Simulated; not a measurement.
**Y2Si3Rh: from the listed structure to its properties**

The task, for Y2Si3Rh: find the equilibrium cell and compute bands, density of states and charges.

Computed with an electronic-structure code (DFT PBEsol, scalar-relativistic, plane waves, PAW, unless a step's input says otherwise).

### 1 The starting structure

Symmetry: P6_3/mmc, No. 194, hexagonal system. The conventional cell has a = 8.180 Å, b = 8.180 Å, c = 7.943 Å, α = 90.00°, β = 90.00°, γ = 120.00°. Around Y (site symmetry -6m2) lie 12 Si at 3.09 Å. Around Y (site symmetry mm2) lie 4 Rh at 3.03 to 3.17 Å and 8 Si at 3.04 to 3.13 Å. Around Si (site symmetry m) lie 2 Si at 2.37 Å and 1 Rh at 2.37 Å and 6 Y at 3.04 to 3.13 Å. Around Rh (site symmetry 3m) lie 3 Si at 2.37 Å.

As a file:

```cif
data_structure
_symmetry_space_group_name_H-M 'P6_3/mmc'
_symmetry_Int_Tables_number 194
_cell_length_a 8.1805
_cell_length_b 8.1805
_cell_length_c 7.9425
_cell_angle_alpha 90.000
_cell_angle_beta 90.000
_cell_angle_gamma 120.000
_cell_volume 460.31
loop_
_atom_site_label
_atom_site_type_symbol
_atom_site_symmetry_multiplicity
_atom_site_Wyckoff_symbol
_atom_site_fract_x
_atom_site_fract_y
_atom_site_fract_z
_atom_site_occupancy
Y1 Y 2 b 0.00000 0.00000 0.75000 1
Y2 Y 6 h 0.49142 0.98283 0.75000 1
Si1 Si 12 k 0.83307 0.66614 0.99947 1
Rh1 Rh 4 f 0.66667 0.33333 0.96811 1
```

The structure comes from the Materials Project (structure only).

(A quick probe on a coarse mesh, which set the mesh and smearing, is not shown.)

### 3 Relaxing cell and atoms

File input.yaml:

```yaml
crystal:
  lattice:
    - [8.1804857007, 0.0, 0.0]
    - [-4.0902428503, 7.0845084321, 0.0]
    - [0.0, 0.0, 7.94255]
  atoms:
    - { symbol: "Y", position: [0.0, 0.0, 0.75] }
    - { symbol: "Y", position: [0.0, 0.0, 0.25] }
    - { symbol: "Y", position: [0.491415, 0.98283, 0.75] }
    - { symbol: "Y", position: [0.01717, 0.508585, 0.75] }
    - { symbol: "Y", position: [0.491415, 0.508585, 0.75] }
    - { symbol: "Y", position: [0.508585, 0.01717, 0.25] }
    - { symbol: "Y", position: [0.98283, 0.491415, 0.25] }
    - { symbol: "Y", position: [0.508585, 0.491415, 0.25] }
    - { symbol: Si, position: [0.833071, 0.666142, 0.999468] }
    - { symbol: Si, position: [0.333858, 0.166929, 0.999468] }
    - { symbol: Si, position: [0.833071, 0.166929, 0.999468] }
    - { symbol: Si, position: [0.166929, 0.333858, 0.000532] }
    - { symbol: Si, position: [0.666142, 0.833071, 0.000532] }
    - { symbol: Si, position: [0.166929, 0.833071, 0.000532] }
    - { symbol: Si, position: [0.166929, 0.333858, 0.499468] }
    - { symbol: Si, position: [0.666142, 0.833071, 0.499468] }
    - { symbol: Si, position: [0.166929, 0.833071, 0.499468] }
    - { symbol: Si, position: [0.833071, 0.666142, 0.500532] }
    - { symbol: Si, position: [0.333858, 0.166929, 0.500532] }
    - { symbol: Si, position: [0.833071, 0.166929, 0.500532] }
    - { symbol: Rh, position: [0.66666667, 0.33333333, 0.968108] }
    - { symbol: Rh, position: [0.33333333, 0.66666667, 0.031892] }
    - { symbol: Rh, position: [0.33333333, 0.66666667, 0.468108] }
    - { symbol: Rh, position: [0.66666667, 0.33333333, 0.531892] }
basis:
  ecutwfc: 420
kpoints:
  mp_grid: { grid: [6, 6, 6] }
hamiltonian:
  xc: pbesol
scf:
  occupations: { method: gaussian, width: 0.1 }
output:
  forces: true
  stress: true
  eigenvalues: true
relax:
  adjacent_minimum: "off"
  f_tol: 0.005
  max_steps: 80
  cell: { stress_tol: 0.05 }
```

Command:

```sh
> dft run input.yaml --threads 8 --pin off --max-ram 22528MiB --backend cpu --events-out ev --progress --plain --runs-dir out
```

Further runs follow: electronic structure at the relaxed geometry.

**Question.** What will these runs give? Wanted: relaxed cell; volume; formation energy; gap; states at the Fermi level.

As calculated:

```
                                                               quantity                                                                       value
                                                           relaxed cell  a = 8.109 Å, b = 8.109 Å, c = 7.786 Å, α = 90.00°, β = 90.00°, γ = 120.00°
                                                   space group (0.01 Å)                                                          P6_3/mmc (No. 194)
                                                                 volume                                                               18.47 Å³/atom
formation energy (elements from runs with the same settings, not shown)                                                               -1.00 eV/atom
                                                                    gap                                                                none (metal)
                                              states at the Fermi level                                                        5.88 per eV per cell
```

**Reading.** The relaxed volume is 3.7 % smaller than at the start. A measured lattice constant a of Y2Si3Rh is 8.131 Å (powder; “Positive and negative pressure effects on the magnetic ordering and the Kondo effect in the compound Ce2RhSi3”, 2007, arxiv:0707.2518); the calculated 8.109 Å misses it by -0.3 %. A measured lattice constant c of Y2Si3Rh is 7.893 Å (powder; “Positive and negative pressure effects on the magnetic ordering and the Kondo effect in the compound Ce2RhSi3”, 2007, arxiv:0707.2518); the calculated 7.786 Å misses it by -1.4 %. That is the cell relaxed with PBEsol, without thermal expansion or zero-point motion. There is no gap at this level. Of the projected weight within 0.25 eV of the Fermi level, the largest part is Y 4d (48 %) and Si 3p (29 %).

**Sources of the measured values.**

From “Positive and negative pressure effects on the magnetic ordering and the Kondo effect in the compound Ce2RhSi3”, 2007, arxiv:0707.2518, for a powder of Y2Si3Rh: lattice constant a 8.131 ± 0.004 Å; lattice constant c 7.893 ± 0.004 Å.

Wall times with 24 atoms in the input: PBEsol single point (2 runs), 2.7 to 91 s each; PBEsol cell relaxation, 1.7 min. They ran on 8 threads of Arm Neoverse V2. This isn't a like-for-like benchmark. The hosts were shared, so the times are rough. The program was a development build.
